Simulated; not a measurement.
# HoHgBr4: a trial structure relaxed, part 2 of 3

The task: take a trial cell of HoHgBr4 to zero force and stress.

DFT PBE, scalar-relativistic, plane waves, PAW; 4f electrons in the core of a trivalent norm-conserving potential. Earlier steps stand in the parts before.

**3. Relaxation on the finer mesh**

Contents of input.yaml:

```yaml
crystal:
  lattice:
    - [0.0, 4.48363478, 4.48363478]
    - [4.48363478, 0.0, 4.48363478]
    - [4.48363478, 4.48363478, 0.0]
  atoms:
    - { symbol: Ho, position: [0.75, 0.75, 0.75] }
    - { symbol: Hg, position: [0.0, 0.0, 0.0] }
    - { symbol: Br, position: [0.3751928, 0.3751928, 0.8744216] }
    - { symbol: Br, position: [0.3751928, 0.3751928, 0.3751928] }
    - { symbol: Br, position: [0.8744216, 0.3751928, 0.3751928] }
    - { symbol: Br, position: [0.3751928, 0.8744216, 0.3751928] }
basis:
  ecutwfc: 690
kpoints:
  mp_grid: { grid: [8, 8, 8] }
hamiltonian:
  xc: pbe
  pseudopotentials:
    kind: paw
    paw: { Ho: "pseudopotentials/pbe/nc/lanthanide_3plus/Ho.nc.paw" }
scf:
  occupations: { method: gaussian, width: 0.1 }
output:
  forces: true
  stress: true
  eigenvalues: true
  write_density: true
  write_potential: true
  elf: true
  volumetric_format: npy
relax:
  adjacent_minimum: "off"
  f_tol: 0.01
  max_steps: 80
  cell: { stress_tol: 0.05 }
```

Launch:

```
$ dft run input.yaml --threads 1 --pin off --max-ram 2560MiB --backend cpu --events-out ev --progress --plain --runs-dir out
```

The log of the run:

```text
Warning: RAYON_NUM_THREADS=1 ignored (pool sized by the plan → 1); use --threads N
Ho: read from a norm-conserving record beside PAW files; such a site has no one-centre terms, and under a hybrid no exact exchange with its core (scaled_semilocal), whatever hamiltonian.pseudopotentials.frozen_core_exchange says
Engine: dft, x86_64-unknown-linux-gnu
Pseudopotentials: kind: paw
Pseudopotential: Ho, nc, valence charge 11, recommended cutoff 680.284656 eV (normal), <dir>
Pseudopotential: Hg, paw, valence charge 20, recommended cutoff 420 eV (normal), Hg.paw
Pseudopotential: Br, paw, valence charge 7, recommended cutoff 420 eV (normal), Br.paw
Functional definition: PBE
  parameter kappa = 0.804
  parameter beta = 0.06672455060314922
  exchange = pbe_x(kappa = kappa, mu = beta*pi^2/3)
  correlation = pbe_c(beta = beta)
Crystal: 6 atoms, lattice volume = 180.269 Å³
Basis set: ecut = 690 eV, 7391 PW (Γ), exchange–correlation on 120×120×120 points (8 copies of the dense FFT grid, shifted against one another)
Bands: 36, of which v1, the nominal top of the filled ones, is band 30 counted from 1 (29 counted from 0)
Symmetry: 24 space group operations
Space group: F-43m (ITA 216), of the structure as read, at distance tolerance 5.6e-5 Å
k-points: 29 of 512 (time reversal used)
Non-local potential: Ho, projectors of the file, l = 0: 2, l = 1: 2, l = 2: 2, l = 3: 1
Non-local potential: Hg, projectors of the file, l = 0: 3, l = 1: 2, l = 2: 2, l = 3: 1
Non-local potential: Br, projectors of the file, l = 0: 2, l = 1: 2, l = 2: 2
PAW form: soft (Blöchl's): semilocal exchange-correlation on the pseudo side does not see the compensation charge
PAW one-centre angular grid: Hg, 590 points (default); XC on 64 Gauss nodes
PAW one-centre angular grid: Br, 110 points (default); XC on 64 Gauss nodes
Initial density: superposition of atomic densities (chi_scale 0.1, normalization cell, long waves kept (reshape's long-wave potential 0.01 eV rms))
Initial wavefunctions: pseudopotential atomic-orbital guess
Functional: x = pbe(κ = 0.804, μ = 0.2195149727645171), c = pbe(β = 0.06672455060314922)
SCF iter   1: F=—  HF=-26149.751543 eV  |F-HF|=—  |Δ(HF+E_count)|=         —  Δρ=5.28e-2  dr2=1.60e1  ethr=3.10e-3  ⟨swp⟩=6.1  Hψ=3904  notcnv=0
preconditioner: auto → Kerker (q_TF=auto, 2.265 Å⁻¹)  [metal: Δε(μ)=0.003 eV  Ē_g=6.816 eV  σ=0.100 eV  W_gap=0.01  n_scr=26 (ndim 8)  ℏωp=18.1 eV  f_vac=0.000  D(μ)=14.15/eV (n_scr^D=168)]
SCF iter   2: F=—  HF=-26148.269811 eV  |F-HF|=—  |Δ(HF+E_count)|=    1.48e0  Δρ=1.46e-2  dr2=1.12e0  ethr=3.10e-3  ⟨swp⟩=3.0  Hψ=2197  notcnv=0  defer=4
SCF iter   3: F=—  HF=-26148.061664 eV  |F-HF|=—  |Δ(HF+E_count)|=   2.08e-1  Δρ=9.24e-3  dr2=5.09e-1  ethr=1.89e-3  ⟨swp⟩=1.9  Hψ=1357  notcnv=0  defer=4
SCF iter   4: F=—  HF=-26147.910599 eV  |F-HF|=—  |Δ(HF+E_count)|=   1.51e-1  Δρ=2.73e-3  dr2=4.16e-2  ethr=8.62e-4  ⟨swp⟩=3.1  Hψ=1923  notcnv=0  defer=35
SCF iter   5: F=—  HF=-26147.899250 eV  |F-HF|=—  |Δ(HF+E_count)|=   1.13e-2  Δρ=9.04e-4  dr2=4.22e-3  ethr=7.05e-5  ⟨swp⟩=2.2  Hψ=1680  notcnv=0  defer=35
SCF iter   6: F=—  HF=-26147.898945 eV  |F-HF|=—  |Δ(HF+E_count)|=   3.05e-4  Δρ=3.54e-4  dr2=6.83e-4  ethr=7.15e-6  ⟨swp⟩=2.0  Hψ=1600  notcnv=0  defer=35
SCF iter   7: F=—  HF=-26147.899006 eV  |F-HF|=—  |Δ(HF+E_count)|=   6.08e-5  Δρ=1.39e-4  dr2=1.18e-4  ethr=1.16e-6  ⟨swp⟩=2.6  Hψ=1544  notcnv=0  defer=35
SCF iter   8: F=—  HF=-26147.899001 eV  |F-HF|=—  |Δ(HF+E_count)|=   4.94e-6  Δρ=4.51e-5  dr2=1.33e-5  ethr=1.99e-7  ⟨swp⟩=2.0  Hψ=1336  notcnv=0  defer=35
SCF iter   9: F=—  HF=-26147.898927 eV  |F-HF|=—  |Δ(HF+E_count)|=   7.37e-5  Δρ=1.04e-5  dr2=5.96e-7  ethr=2.25e-8  ⟨swp⟩=2.0  Hψ=1368  notcnv=0  defer=35
SCF iter  10: F=-26147.898927 eV  HF=-26147.898927 eV  |F-HF|=7.45e-9  |Δ(HF+E_count)|=   4.85e-8  Δρ=2.58e-6  dr2=1.61e-8  ethr=1.69e-10  ⟨swp⟩=16.4  Hψ=9716  notcnv=0
SCF 1 converged in 10 iterations: F = -26147.898927 eV  dr2 = 1.61e-8
relax step   1: F+E_penalty+E_count = -26147.89892713 eV  Δ(F+E_penalty+E_count) = +0.000e0 eV  max|allowed force component| = 4.897e-2 eV/Å  Δτ_max = 0.0000 Å  P = -0.923 GPa  Ω = 180.269 Å³  (10 SCF iters, dr2 threshold 1.00e-7 eV, accepted)
Crystal: 6 atoms, lattice volume = 175.988 Å³
Basis set: ecut = 690 eV, 7343 PW (Γ), exchange–correlation on 120×120×120 points (8 copies of the dense FFT grid, shifted against one another)
Initial density: handed on by an earlier stage of this run
Initial wavefunctions: those handed on with the density
iter 1 solved again at ethr=5.21e-5 eV; its pass at ethr=3.10e-3 eV (dr2=3.08e-2 eV) is discarded
SCF iter   1: F=—  HF=-26147.920003 eV  |F-HF|=—  |Δ(HF+E_count)|=         —  Δρ=1.93e-3  dr2=3.09e-2  ethr=5.21e-5  ⟨swp⟩=2.3  Hψ=5137  notcnv=0
preconditioner: auto → Kerker (q_TF=auto, 2.274 Å⁻¹)  [metal: Δε(μ)=0.010 eV  Ē_g=6.650 eV  σ=0.100 eV  W_gap=0.05  n_scr=26 (ndim 8)  ℏωp=18.4 eV  f_vac=0.000  D(μ)=8.01/eV (n_scr^D=64)]
SCF iter   2: F=—  HF=-26147.916053 eV  |F-HF|=—  |Δ(HF+E_count)|=   3.95e-3  Δρ=6.97e-4  dr2=4.37e-3  ethr=5.21e-5  ⟨swp⟩=1.0  Hψ=1047  notcnv=0
SCF iter   3: F=—  HF=-26147.915343 eV  |F-HF|=—  |Δ(HF+E_count)|=   7.10e-4  Δρ=2.38e-4  dr2=2.93e-4  ethr=7.40e-6  ⟨swp⟩=1.4  Hψ=1157  notcnv=0
SCF iter   4: F=—  HF=-26147.915217 eV  |F-HF|=—  |Δ(HF+E_count)|=   1.26e-4  Δρ=6.88e-5  dr2=1.47e-5  ethr=4.97e-7  ⟨swp⟩=2.0  Hψ=1701  notcnv=0
SCF iter   5: F=—  HF=-26147.915216 eV  |F-HF|=—  |Δ(HF+E_count)|=   4.87e-7  Δρ=1.86e-5  dr2=2.28e-6  ethr=2.49e-8  ⟨swp⟩=2.2  Hψ=1647  notcnv=0
SCF iter   6: F=-26147.915216 eV  HF=-26147.915216 eV  |F-HF|=9.52e-8  |Δ(HF+E_count)|=   2.83e-7  Δρ=6.65e-6  dr2=2.13e-7  ethr=1.02e-9  ⟨swp⟩=12.6  Hψ=9367  notcnv=0
SCF 2 converged in 6 iterations: F = -26147.915216 eV  dr2 = 2.13e-7
relax step   2: F+E_penalty+E_count = -26147.91521583 eV  Δ(F+E_penalty+E_count) = -1.629e-2 eV  max|allowed force component| = 3.393e-2 eV/Å  Δτ_max = 0.0109 Å  P = -0.227 GPa  Ω = 175.988 Å³  energy of the carried Pulay correction = +4.177e-5 eV  (6 SCF iters, dr2 threshold 6.00e-7 eV, accepted)
Crystal: 6 atoms, lattice volume = 174.399 Å³
Basis set: ecut = 690 eV, 7239 PW (Γ), exchange–correlation on 120×120×120 points (8 copies of the dense FFT grid, shifted against one another)
iter 1 solved again at ethr=8.50e-6 eV; its pass at ethr=3.10e-3 eV (dr2=5.01e-3 eV) is discarded
SCF iter   1: F=—  HF=-26147.917419 eV  |F-HF|=—  |Δ(HF+E_count)|=         —  Δρ=7.23e-4  dr2=4.47e-3  ethr=8.50e-6  ⟨swp⟩=2.2  Hψ=4781  notcnv=0
preconditioner: auto → Kerker (q_TF=auto, 2.277 Å⁻¹)  [metal: Δε(μ)=0.001 eV  Ē_g=6.720 eV  σ=0.100 eV  W_gap=0.01  n_scr=26 (ndim 8)  ℏωp=18.4 eV  f_vac=0.000  D(μ)=7.93/eV (n_scr^D=64)]
SCF iter   2: F=—  HF=-26147.916829 eV  |F-HF|=—  |Δ(HF+E_count)|=   5.90e-4  Δρ=2.88e-4  dr2=7.60e-4  ethr=7.57e-6  ⟨swp⟩=1.0  Hψ=1044  notcnv=0
SCF iter   3: F=—  HF=-26147.916691 eV  |F-HF|=—  |Δ(HF+E_count)|=   1.38e-4  Δρ=1.04e-4  dr2=5.08e-5  ethr=1.29e-6  ⟨swp⟩=2.1  Hψ=1238  notcnv=0
SCF iter   4: F=—  HF=-26147.916603 eV  |F-HF|=—  |Δ(HF+E_count)|=   8.82e-5  Δρ=2.37e-5  dr2=8.60e-7  ethr=8.61e-8  ⟨swp⟩=2.0  Hψ=1637  notcnv=0
iter 5 did not close the SCF: its close was put off for the readings that it lacked (scf_convergence_deferred on its scf_iter line)
SCF iter   5: F=-26147.916604 eV  HF=-26147.916604 eV  |F-HF|=1.06e-8  |Δ(HF+E_count)|=   6.25e-7  Δρ=4.46e-6  dr2=7.14e-8  ethr=1.46e-9  ⟨swp⟩=2.0  Hψ=1696  notcnv=0
SCF iter   6: F=-26147.916604 eV  HF=-26147.916604 eV  |F-HF|=1.67e-9  |Δ(HF+E_count)|=   3.20e-8  Δρ=1.39e-6  dr2=4.32e-9  ethr=1.21e-10  ⟨swp⟩=7.7  Hψ=7960  notcnv=0
SCF 3 converged in 6 iterations: F = -26147.916604 eV  dr2 = 4.32e-9
relax step   3: F+E_penalty+E_count = -26147.91660359 eV  Δ(F+E_penalty+E_count) = -1.388e-3 eV  max|allowed force component| = 1.291e-2 eV/Å  Δτ_max = 0.0063 Å  P = +0.047 GPa  Ω = 174.399 Å³  energy of the carried Pulay correction = +5.754e-5 eV  (6 SCF iters, dr2 threshold 1.29e-7 eV, accepted)
Crystal: 6 atoms, lattice volume = 174.669 Å³
iter 1 solved again at ethr=2.66e-7 eV; its pass at ethr=3.10e-3 eV (dr2=1.57e-4 eV) is discarded
SCF iter   1: F=—  HF=-26147.916803 eV  |F-HF|=—  |Δ(HF+E_count)|=         —  Δρ=1.28e-4  dr2=1.40e-4  ethr=2.66e-7  ⟨swp⟩=2.2  Hψ=4726  notcnv=0
preconditioner: auto → Kerker (q_TF=auto, 2.277 Å⁻¹)  [metal: Δε(μ)=0.009 eV  Ē_g=6.737 eV  σ=0.100 eV  W_gap=0.05  n_scr=26 (ndim 8)  ℏωp=18.4 eV  f_vac=0.000  D(μ)=7.94/eV (n_scr^D=64)]
SCF iter   2: F=—  HF=-26147.916789 eV  |F-HF|=—  |Δ(HF+E_count)|=   1.43e-5  Δρ=5.79e-5  dr2=3.00e-5  ethr=2.38e-7  ⟨swp⟩=1.0  Hψ=1044  notcnv=0
SCF iter   3: F=—  HF=-26147.916786 eV  |F-HF|=—  |Δ(HF+E_count)|=   2.98e-6  Δρ=2.09e-5  dr2=2.22e-6  ethr=5.08e-8  ⟨swp⟩=2.2  Hψ=1605  notcnv=0
SCF iter   4: F=—  HF=-26147.916715 eV  |F-HF|=—  |Δ(HF+E_count)|=   7.12e-5  Δρ=4.56e-6  dr2=5.22e-8  ethr=3.76e-9  ⟨swp⟩=2.0  Hψ=1539  notcnv=0
iter 5 did not close the SCF: its close was put off for the readings that it lacked (scf_convergence_deferred on its scf_iter line)
SCF iter   5: F=-26147.916715 eV  HF=-26147.916715 eV  |F-HF|=8.73e-10  |Δ(HF+E_count)|=   2.68e-8  Δρ=9.37e-7  dr2=2.12e-9  ethr=8.85e-11  ⟨swp⟩=2.0  Hψ=1692  notcnv=0
SCF iter   6: F=-26147.916715 eV  HF=-26147.916715 eV  |F-HF|=1.09e-11  |Δ(HF+E_count)|=   1.47e-9  Δρ=2.82e-7  dr2=2.21e-10  ethr=3.60e-12  ⟨swp⟩=6.5  Hψ=7000  notcnv=0
SCF 4 converged in 6 iterations: F = -26147.916715 eV  dr2 = 2.21e-10
relax step   4: F+E_penalty+E_count = -26147.91671474 eV  Δ(F+E_penalty+E_count) = -1.112e-4 eV  max|allowed force component| = 3.740e-4 eV/Å  Δτ_max = 0.0017 Å  P = -0.000 GPa  Ω = 174.669 Å³  energy of the carried Pulay correction = +5.485e-5 eV  (6 SCF iters, dr2 threshold 1.04e-8 eV, accepted)
Basis set: ecut = 690 eV, 7239 PW (Γ), exchange–correlation on 108×108×108 points (8 copies of the dense FFT grid, shifted against one another)
Initial wavefunctions: pseudopotential atomic-orbital guess (no wavefunctions were taken with the density)
iter 1 solved again at ethr=1.28e-7 eV; its pass at ethr=3.10e-3 eV (dr2=7.55e-5 eV) is discarded
SCF iter   1: F=—  HF=-26147.916741 eV  |F-HF|=—  |Δ(HF+E_count)|=         —  Δρ=6.58e-6  dr2=4.88e-9  ethr=1.28e-7  ⟨swp⟩=4.1  Hψ=7964  notcnv=0
eigensolver tolerance schedule: the retry pair's looser diagonalisation over-reported the residual by 15473.59 of it (diagonalisation noise at 1.77 of the residual, at the tolerance the schedule requests for it); recorded, not acted on — ethr = c·dr2/N_el stays at c = 1.0e-1
preconditioner: auto → Kerker (q_TF=auto, 2.277 Å⁻¹)  [metal: Δε(μ)=0.009 eV  Ē_g=6.733 eV  σ=0.100 eV  W_gap=0.05  n_scr=26 (ndim 8)  ℏωp=18.4 eV  f_vac=0.000  D(μ)=7.94/eV (n_scr^D=64)]
SCF iter   2: F=—  HF=-26147.916675 eV  |F-HF|=—  |Δ(HF+E_count)|=   6.59e-5  Δρ=3.28e-6  dr2=1.26e-9  ethr=8.27e-12  ⟨swp⟩=4.0  Hψ=3213  notcnv=0
SCF iter   3: F=—  HF=-26147.916675 eV  |F-HF|=—  |Δ(HF+E_count)|=   1.18e-8  Δρ=3.91e-7  dr2=1.30e-10  ethr=2.14e-12  ⟨swp⟩=2.0  Hψ=1786  notcnv=0
iter 4 did not close the SCF: its close was put off for the readings that it lacked (scf_convergence_deferred on its scf_iter line)
SCF iter   4: F=-26147.916675 eV  HF=-26147.916675 eV  |F-HF|=1.09e-11  |Δ(HF+E_count)|=  1.27e-10  Δρ=8.80e-8  dr2=2.46e-11  ethr=1.00e-12  ⟨swp⟩=1.1  Hψ=1048  notcnv=0
iter 5 did not close the SCF: its close was put off for the readings that it lacked (scf_convergence_deferred on its scf_iter line)
SCF iter   5: F=-26147.916675 eV  HF=-26147.916675 eV  |F-HF|=7.28e-12  |Δ(HF+E_count)|=  3.64e-12  Δρ=2.86e-8  dr2=4.65e-12  ethr=1.00e-12  ⟨swp⟩=1.2  Hψ=1049  notcnv=0
iter 6 did not close the SCF: its close was put off for the readings that it lacked (scf_convergence_deferred on its scf_iter line)
SCF iter   6: F=-26147.916675 eV  HF=-26147.916675 eV  |F-HF|=3.64e-12  |Δ(HF+E_count)|=    0.00e0  Δρ=1.44e-8  dr2=3.65e-13  ethr=1.00e-12  ⟨swp⟩=1.0  Hψ=1045  notcnv=0
iter 7 did not close the SCF: its close was put off for the readings that it lacked (scf_convergence_deferred on its scf_iter line)
SCF iter   7: F=-26147.916675 eV  HF=-26147.916675 eV  |F-HF|=7.28e-12  |Δ(HF+E_count)|=  3.64e-12  Δρ=4.79e-9  dr2=4.03e-14  ethr=1.00e-12  ⟨swp⟩=1.0  Hψ=1045  notcnv=0
SCF iter   8: F=-26147.916675 eV  HF=-26147.916675 eV  |F-HF|=3.64e-12  |Δ(HF+E_count)|=  3.64e-12  Δρ=8.06e-10  dr2=1.86e-15  ethr=1.00e-12  ⟨swp⟩=3.8  Hψ=3826  notcnv=0
SCF 5 converged in 8 iterations: F = -26147.916675 eV  dr2 = 1.86e-15
relax step   5: F+E_penalty+E_count = -26147.91667486 eV  Δ(F+E_penalty+E_count) = +3.988e-5 eV  max|allowed force component| = 3.738e-4 eV/Å  Δτ_max = 0.0000 Å  P = -0.001 GPa  Ω = 174.669 Å³  stress off target by 1.02e-3 GPa  SCF on the basis re-selected at this cell (its energy is not comparable with the rows above)  (8 SCF iters)
basis re-selected at this cell: Δ(F+E_penalty+E_count) = +3.988e-5 eV, ΔP = -0.001 GPa vs the last step (what re-selecting the basis moved, of the pressure what is left beyond the Pulay correction that the steps carried, after the strain that the cell walked since its last selection, with what the two solves' SCF thresholds leave and, on support functions, any second-order correction that the steps lacked; it is no measure of the basis error at this ecutwfc). The dense FFT grid was sized anew with the basis: this SCF ran on 54×54×54 points, the steps before it on 60×60×60, so part of this shift can come from that change (see relax.cell in the input reference). This SCF's stress stands 1.02e-3 GPa from its target on what of the cell is left free (relax.cell.stress_tol is 5.00e-2 GPa) and its largest allowed force component is 3.74e-4 eV/Å (relax.f_tol is 1.00e-2 eV/Å): within both
SCF converged after 8 iterations
Free energy (F): -26147.916675 eV
Harris-Foulkes:  -26147.916675 eV  (|F-HF|=3.64e-12)
Internal energy: -26147.876958 eV  (E = F + TS)
E sigma→0 (E₀):  -26147.896816 eV
Entropy (-TS):   -0.039717 eV (-6.619 meV/atom)
Fermi energy:    6.954459 eV
--- Per-component energies (eV) ---
  E_band       = -707.367115
  E_kinetic    = 1424.126073
  E_local      = -4918.651297  (includes V_loc(G=0)·N_el)
  E_nonlocal   = 369.133219
  E_hartree    = 1891.707803
  E_xc         = -1573.864046
  E_vxc        = -872.605446  (∫ρ·V_xc dr)
  E_paw        = -18933.721520  (= ΣΔE_a)
  E_vpaw       = -492.785373  (= ΣTr[D̂ρ^β])
  E_aug_tail   = 0.000105  (compensation charges beyond the density's cutoff)
  E_ewald      = -4406.607295
  E_smearing   = -0.039717  (= −TS)
  E_closure    = 0.000000  (closes the sum)
  Σ components = -26147.916675   (vs F -26147.916675, Δ=0.00e0)
--- Forces (eV/Å), atoms counted from 1 ---
  atom   1  Ho     0.00000000    -0.00000000    -0.00000000
  atom   2  Hg    -0.00000000     0.00000000     0.00000000
  atom   3  Br     0.00037380     0.00037380    -0.00037380
  atom   4  Br    -0.00037380    -0.00037380    -0.00037380
  atom   5  Br    -0.00037380     0.00037380     0.00037380
  atom   6  Br     0.00037380    -0.00037380     0.00037380
  max |Σ_I F_I| component: 2.16e-16 eV/Å
--- Stress (GPa, compression-positive) ---
       -0.001017       0.000000       0.000000
        0.000000      -0.001017      -0.000000
        0.000000       0.000000      -0.001017
  P = ⅓ Tr σ = -0.0010 GPa (-0.010 kbar)
--- Band table (eV; the first three rows and the last of 29) ---
  k-point 0: bands = ["-107.2421", "-55.6885", "-55.6885", "-55.6885", "-45.6495", "-20.1994", "-20.1994", "-20.1994", "-8.7557", "-7.1609", "-7.1609", "-7.1609", "0.8025", "0.8025", "0.8099", "0.8099", "0.8099", "1.1913", "2.4899", "2.4899", "2.4899", "3.3333", "3.3333", "3.4209", "6.2384", "6.2384", "6.2384", "7.1623", "7.1623", "7.1623", "7.7958", "7.7958", "7.7958", "8.4154", "8.5272", "8.5272"]
  k-point 1: bands = ["-107.2421", "-55.6885", "-55.6885", "-55.6885", "-45.6495", "-20.1995", "-20.1994", "-20.1994", "-8.7185", "-7.2219", "-7.1632", "-7.1632", "0.7963", "0.7963", "0.8095", "0.8297", "0.8297", "1.3116", "2.3264", "2.5430", "2.5430", "3.3473", "3.3473", "3.7012", "6.0464", "6.0464", "6.2417", "6.8896", "7.1356", "7.1356", "7.3459", "7.7908", "7.7908", "8.5170", "8.5170", "8.5248"]
  k-point 2: bands = ["-107.2421", "-55.6885", "-55.6885", "-55.6885", "-45.6495", "-20.1997", "-20.1994", "-20.1994", "-8.6153", "-7.3809", "-7.1686", "-7.1686", "0.8045", "0.8045", "0.8161", "0.8533", "0.8533", "1.5703", "2.1800", "2.6660", "2.6660", "3.4333", "3.4333", "4.1520", "5.5443", "5.5443", "6.1815", "6.2497", "6.9768", "7.0912", "7.0912", "7.8178", "7.8178", "8.4604", "8.4604", "8.5468"]
  k-point 28: bands = ["-107.2421", "-55.6885", "-55.6885", "-55.6885", "-45.6495", "-20.1999", "-20.1997", "-20.1996", "-8.0900", "-8.0080", "-7.1929", "-7.1900", "0.8079", "0.8491", "0.8511", "0.8696", "0.8982", "2.0570", "2.5227", "2.7863", "2.8326", "4.0502", "4.0982", "4.1933", "4.2012", "5.3094", "5.3627", "5.4818", "6.4154", "6.5567", "7.4403", "7.8928", "8.0760", "8.2598", "8.5343", "8.5395"]
--- Relaxed structure (4 steps of the walk, 4 accepted, 1 SCFs on fresh bases) ---
  F+E_penalty+E_count = -26147.91667486 eV   max|allowed force component| = 3.738e-4 eV/Å   (the final SCF, on the basis selected at the relaxed cell)
  cell:  # Å, volume = 174.6691 Å³
    - [5.095372032895589e-34, 4.436719798132196, 4.436719798132196]
    - [4.436719798132196, -2.3948248554609272e-33, 4.436719798132196]
    - [4.436719798132196, 4.436719798132196, -3.9234364653296036e-33]
  atoms:
    - { symbol: Ho, position: [0.7499999999999999, 0.7499999999999999, 0.7499999999999999] }
    - { symbol: Hg, position: [2.740549849491203e-19, -1.6926925540975163e-19, -1.6120881467598522e-20] }
    - { symbol: Br, position: [0.3756014010864398, 0.3756014010864398, 0.8731957967406804] }
    - { symbol: Br, position: [0.3756014010864398, 0.3756014010864398, 0.3756014010864398] }
    - { symbol: Br, position: [0.8731957967406804, 0.3756014010864398, 0.3756014010864398] }
    - { symbol: Br, position: [0.3756014010864398, 0.8731957967406804, 0.3756014010864398] }
```

Wall time 5.3 min (1 thread of Intel Xeon at 2.50GHz (Skylake/Cascade Lake), shared host); peak memory 0.72 GiB.

Relaxation path:

```csv
step,E - E(step 1) (eV/cell),largest force component (eV/Å),pressure (GPa),volume (Å³)
1,0.0000,0.0490,-0.92,180.27
2,-0.0163,0.0339,-0.23,175.99
3,-0.0177,0.0129,0.05,174.40
4,-0.0178,0.0004,0.00,174.67
5,-0.0177,0.0004,0.00,174.67
```

Step 1 is the start. Step 5 repeats the geometry before it on a plane-wave basis chosen anew for that cell, so its energy need not be comparable with the rows above.

Lengths and angles in the start's conventional setting:

|  | before | after | change |
| --- | --- | --- | --- |
| a (Å) | 8.967 | 8.873 | -1.0 % |
| b (Å) | 8.967 | 8.873 | -1.0 % |
| c (Å) | 8.967 | 8.873 | -1.0 % |
| volume (Å³/atom) | 30.04 | 29.11 | -3.1 % |
| shortest distance (Å) | 3.166 | 3.122 | -1.4 % |
| space group (0.01 Å) | F-43m | F-43m | same |

Forces and stress were held to the start's 24 operations: a distortion of lower symmetry was not tested.

Axes a, b and c in the maps are those of this run's conventional cell (a, b, c = 8.873, 8.873, 8.873 Å).

Density in a lattice plane of the grid's cell (edges 8.87 and 8.87 Å, at 0.124 of the third edge), which holds Br.

Values in e/Å³, 12 rows by 12 columns:
```
0.21 0.10 0.05 0.33 1.06 1.06 0.34 0.07 0.06 0.04 0.04 0.12
0.05 0.05 0.05 0.33 1.09 1.06 0.35 0.06 0.06 0.10 0.05 0.04
0.10 0.33 0.33 0.15 0.33 0.33 0.10 0.04 0.10 0.29 0.10 0.04
0.35 1.06 1.09 0.33 0.05 0.05 0.05 0.04 0.05 0.10 0.06 0.06
0.34 1.06 1.06 0.33 0.05 0.10 0.21 0.12 0.04 0.04 0.06 0.07
0.16 0.34 0.35 0.10 0.05 0.21 0.55 0.21 0.05 0.10 0.35 0.34
0.34 0.07 0.06 0.04 0.04 0.12 0.21 0.10 0.05 0.33 1.06 1.06
0.35 0.06 0.06 0.10 0.05 0.04 0.05 0.05 0.05 0.33 1.09 1.06
0.10 0.04 0.10 0.29 0.10 0.04 0.10 0.33 0.33 0.15 0.33 0.33
0.05 0.04 0.05 0.10 0.06 0.06 0.35 1.06 1.09 0.33 0.05 0.05
0.21 0.12 0.04 0.04 0.06 0.07 0.34 1.06 1.06 0.33 0.05 0.10
0.55 0.21 0.05 0.10 0.35 0.34 0.16 0.34 0.35 0.10 0.05 0.21
```
Columns run along the first of these edges and rows up along the second, over one cell in 12 and 12 even steps from the bottom left corner. Atoms in the plane (fractional): Br at (0.12, 0.62), Br at (0.62, 0.12), Br at (0.38, 0.88), Br at (0.88, 0.38).

ELF in the same plane.

Ten even steps from '0' (0.00) to '9' (0.86):
```
332102799899511343101233
321003893039830000001233
100002893029951000000111
012211599899841001210000
478874147887410002420001
899899511221000001210014
992039820000111100000015
892039830012333210000003
599899720123333210134311
148997410233433201479984
511343101233332102799899
830000001233321003893039
951000000111100002893029
841001210000012211599899
410002420001478874147887
000001210014899899511221
111100000015992039820000
333210000003892039830012
333210134311599899720123
433201479984148997410233
```
Columns run along the first of these edges and rows up along the second, over one cell in 24 and 20 even steps from the bottom left corner. Atoms in the plane (fractional): Br at (0.12, 0.62), Br at (0.62, 0.12), Br at (0.38, 0.88), Br at (0.88, 0.38).

Both are smooth fields of the valence electrons: close to the nuclei they are not physical.

Maxima of ELF outside the ion cores: 0.89 in the shell around Br, 0.9 Å from Br.

(Continued in part 3 of 3.)
